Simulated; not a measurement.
# Bh²⁺ in [Rn] 5f14 6d4 7s1: an all-electron calculation

What are the levels of the bohrium ion Bh2+, how large are its shells, and how does its energy divide?

The numbers are computed with a radial shooting solver on a logarithmic mesh, Libxc functionals (scalar-relativistic Kohn-Sham, PBEsol, spin-polarised, spherical densities, point nucleus; open shells are filled with parallel spins first), except any that are marked as measured or tabulated.

### Step 1. Starting point

```
element       : bohrium (Z = 107)
charge        : +2
electrons     : 105
configuration : [Rn] 5f14 6d4 7s1
```

Outer shells as boxes (Hund's rule):

Bh²⁺
```
[Rn] core
5f [↑↓][↑↓][↑↓][↑↓][↑↓][↑↓][↑↓]
6d [↑ ][↑ ][↑ ][↑ ][  ]
7s [↑ ]
```

In the logs a row gives level, spin channel, occupation and eigenvalue; Etot, Ekin, Encl (electron-nucleus), Eh (Hartree) and Exc are energies, all in hartree; err is the last residual, it the number of iterations.

### Step 2. The run

The run's settings:

```text
Z 107
configuration [Rn] 5f14 6d4 7s1
relativity scalar-relativistic
functional pbe_sol,pbe_sol
spin polarised
nucleus point
c 137.035999084
```

Started as:

```
> python run_ks.py task.json out
```

This one command runs every case of the session in turn.

Output:

```text
1s      1   1.0000       -6275.30766296
2s      1   1.0000       -1249.97732382
2p      1   3.0000        -963.60926406
3s      1   1.0000        -330.80326809
3p      1   3.0000        -253.98543695
3d      1   5.0000        -203.79081473
4s      1   1.0000         -92.27771957
4p      1   3.0000         -67.42696110
4d      1   5.0000         -48.30695285
4f      1   7.0000         -29.86930750
5s      1   1.0000         -23.16288109
5p      1   3.0000         -15.02489734
5d      1   5.0000          -8.23359510
5f      1   7.0000          -2.01887545
6s      1   1.0000          -4.31579225
6p      1   3.0000          -2.31802095
6d      1   4.0000          -0.83813814
7s      1   1.0000          -0.88460686
1s      2   1.0000       -6275.30712513
2s      2   1.0000       -1249.97323439
2p      2   3.0000        -963.60552717
3s      2   1.0000        -330.80165770
3p      2   3.0000        -253.98381883
3d      2   5.0000        -203.78802223
4s      2   1.0000         -92.27428508
4p      2   3.0000         -67.42369587
4d      2   5.0000         -48.30312844
4f      2   7.0000         -29.86572601
5s      2   1.0000         -23.15511989
5p      2   3.0000         -15.01797081
5d      2   5.0000          -8.22624676
5f      2   7.0000          -1.99955626
6s      2   1.0000          -4.27846691
6p      2   3.0000          -2.24198011
6d      2   0.0000          -0.71754024
7s      2   0.0000          -0.76007729
Etot -41558.87183484516
Ekin 53633.72255214066
Encl -109511.17452215258
Eh 14935.316962960256
Exc -616.7368277934925
err 1.3125213135360646e-08
it 15
```

Residual by iteration: 2.7e+01, 1.4e+01, 2.0e+00, 4.3e-01, 1.1e-01, 1.8e-02, 8.0e-03, 5.8e-04, 4.1e-05, 1.4e-05, 1.2e-06, 5.4e-07, 3.2e-08, 1.3e-08, 1.3e-08.

### Step 3. Shells

From the orbitals of this run (lengths in bohr):

| level | occupation | energy (eV) | <r> | outermost maximum (interpolated) | 90 % within | nodes |
| --- | --- | --- | --- | --- | --- | --- |
| 1s up | 1 | -170760 | 0.01063 | 0.00589 | 0.0201 | 0 |
| 1s down | 1 | -170760 | 0.01063 | 0.00589 | 0.0201 | 0 |
| 2s up | 1 | -34014 | 0.04464 | 0.0373 | 0.0704 | 1 |
| 2s down | 1 | -34014 | 0.04464 | 0.0373 | 0.0704 | 1 |
| 2p up | 3 | -26221 | 0.04412 | 0.0339 | 0.0725 | 0 |
| 2p down | 3 | -26221 | 0.04412 | 0.0339 | 0.0725 | 0 |
| 3s up | 1 | -9001.6 | 0.1161 | 0.107 | 0.171 | 2 |
| 3s down | 1 | -9001.6 | 0.1161 | 0.107 | 0.171 | 2 |
| 3p up | 3 | -6911.3 | 0.1247 | 0.115 | 0.187 | 1 |
| 3p down | 3 | -6911.3 | 0.1247 | 0.115 | 0.187 | 1 |
| 3d up | 5 | -5545.4 | 0.1146 | 0.0947 | 0.177 | 0 |
| 3d down | 5 | -5545.4 | 0.1146 | 0.0947 | 0.177 | 0 |
| 4s up | 1 | -2511.0 | 0.2483 | 0.238 | 0.355 | 3 |
| 4s down | 1 | -2510.9 | 0.2483 | 0.238 | 0.355 | 3 |
| 4p up | 3 | -1834.8 | 0.2758 | 0.263 | 0.397 | 2 |
| 4p down | 3 | -1834.7 | 0.2758 | 0.263 | 0.397 | 2 |
| 4d up | 5 | -1314.5 | 0.2848 | 0.266 | 0.419 | 1 |
| 4d down | 5 | -1314.4 | 0.2848 | 0.266 | 0.419 | 1 |
| 4f up | 7 | -812.79 | 0.2720 | 0.225 | 0.415 | 0 |
| 4f down | 7 | -812.69 | 0.2720 | 0.225 | 0.415 | 0 |
| 5s up | 1 | -630.29 | 0.4951 | 0.478 | 0.696 | 4 |
| 5s down | 1 | -630.08 | 0.4951 | 0.478 | 0.696 | 4 |
| 5p up | 3 | -408.85 | 0.5696 | 0.543 | 0.807 | 3 |
| 5p down | 3 | -408.66 | 0.5697 | 0.543 | 0.807 | 3 |
| 5d up | 5 | -224.05 | 0.6493 | 0.600 | 0.938 | 2 |
| 5d down | 5 | -223.85 | 0.6490 | 0.600 | 0.938 | 2 |
| 6s up | 1 | -117.44 | 1.051 | 0.973 | 1.49 | 5 |
| 6s down | 1 | -116.42 | 1.044 | 0.970 | 1.47 | 5 |
| 6p up | 3 | -63.077 | 1.330 | 1.19 | 1.91 | 4 |
| 6p down | 3 | -61.007 | 1.314 | 1.18 | 1.88 | 4 |
| 5f up | 7 | -54.936 | 0.8328 | 0.687 | 1.28 | 1 |
| 5f down | 7 | -54.411 | 0.8259 | 0.686 | 1.27 | 1 |
| 7s up | 1 | -24.071 | 2.526 | 2.28 | 3.59 | 6 |
| 6d up | 4 | -22.807 | 1.961 | 1.63 | 2.93 | 3 |
| 7s down | 0 | -20.683 | 2.571 | 2.30 | 3.67 | 6 |
| 6d down | 0 | -19.525 | 1.953 | 1.60 | 2.94 | 3 |

The radial density on a logarithmic grid:

| r (bohr) | 4πr²ρ (e/bohr) |
| --- | --- |
| 0.000643 | 33.23 |
| 0.00102 | 54.42 |
| 0.00163 | 84.74 |
| 0.00259 | 121.8 |
| 0.00411 | 154.7 |
| 0.00654 | 164.3 |
| 0.0104 | 146.0 |
| 0.0165 | 147.1 |
| 0.0263 | 204.6 |
| 0.0418 | 206.6 |
| 0.0666 | 179.6 |
| 0.106 | 213.9 |
| 0.168 | 145.6 |
| 0.268 | 152.0 |
| 0.426 | 64.73 |
| 0.677 | 54.93 |
| 1.08 | 22.64 |
| 1.73 | 7.042 |
| 2.75 | 1.525 |
| 4.37 | 0.1002 |

Electron localisation function: r (bohr), ELF and a bar.

```
 0.000470  1.00 ##############################
 0.000748  1.00 ##############################
  0.00119  1.00 ##############################
  0.00189  1.00 ##############################
  0.00301  1.00 ##############################
  0.00479  0.98 #############################
  0.00761  0.85 ##########################
   0.0121  0.41 ############
   0.0193  0.44 #############
   0.0306  0.75 #######################
   0.0487  0.47 ##############
   0.0781  0.53 ################
    0.124  0.57 #################
    0.198  0.51 ###############
    0.314  0.55 #################
    0.500  0.54 ################
    0.795  0.51 ###############
     1.26  0.52 ###############
     2.01  0.47 ##############
     3.20  0.36 ###########
     5.08  0.02 #
```

Slater integrals of the outer shells (eV):

| integral | shells | value |
| --- | --- | --- |
| F0 | 6d, 6d | 12.536 |
| F2 | 6d, 6d | 6.696 |
| F4 | 6d, 6d | 4.472 |
| F0 | 6d, 7s | 10.696 |
| G2 | 6d, 7s | 4.062 |
| F0 | 6d, 5f | 15.676 |
| F2 | 6d, 5f | 4.592 |
| F4 | 6d, 5f | 2.282 |
| G1 | 6d, 5f | 1.800 |
| G3 | 6d, 5f | 1.520 |

X-ray form factor f at sin θ/λ (1/Å): 0.05: 103.90, 0.15: 96.62, 0.25: 86.80, 0.4: 73.15, 0.6: 59.16, 1: 42.22, 1.5: 30.78.

### Step 4. What came out

| quantity | value |
| --- | --- |
| total energy | -41558.8718 hartree |
| exchange-correlation share of it | 1.48 % |
| −T/E | 1.2905 |
| highest occupied level | 6d up, -22.807 eV |
| most extended occupied level | 7s up, <r> = 2.53 bohr |
| radius at density 0.001 e/bohr³ | 3.99 bohr |
| maxima of the radial density | 5 |
| ionisation energy, NIST | 26.7 (semi-emp.) eV |

**Reading.** 7 principal shells are occupied and 5 maxima appear in the radial density; where shells overlap, one shows as a shoulder or not at all. Relativity lifts −T/E to 1.291. The top level binds by 22.807 eV, 85 % of the NIST ionisation energy of 26.7 eV; the potential of a semilocal functional falls off too fast, so its top eigenvalue is too shallow. Open shells are spherical and high-spin; term and fine-structure splittings are not resolved. Spin-orbit splitting is averaged out at the scalar-relativistic level.

The run behind this took 0.53 s of wall time on one thread (processor not recorded).
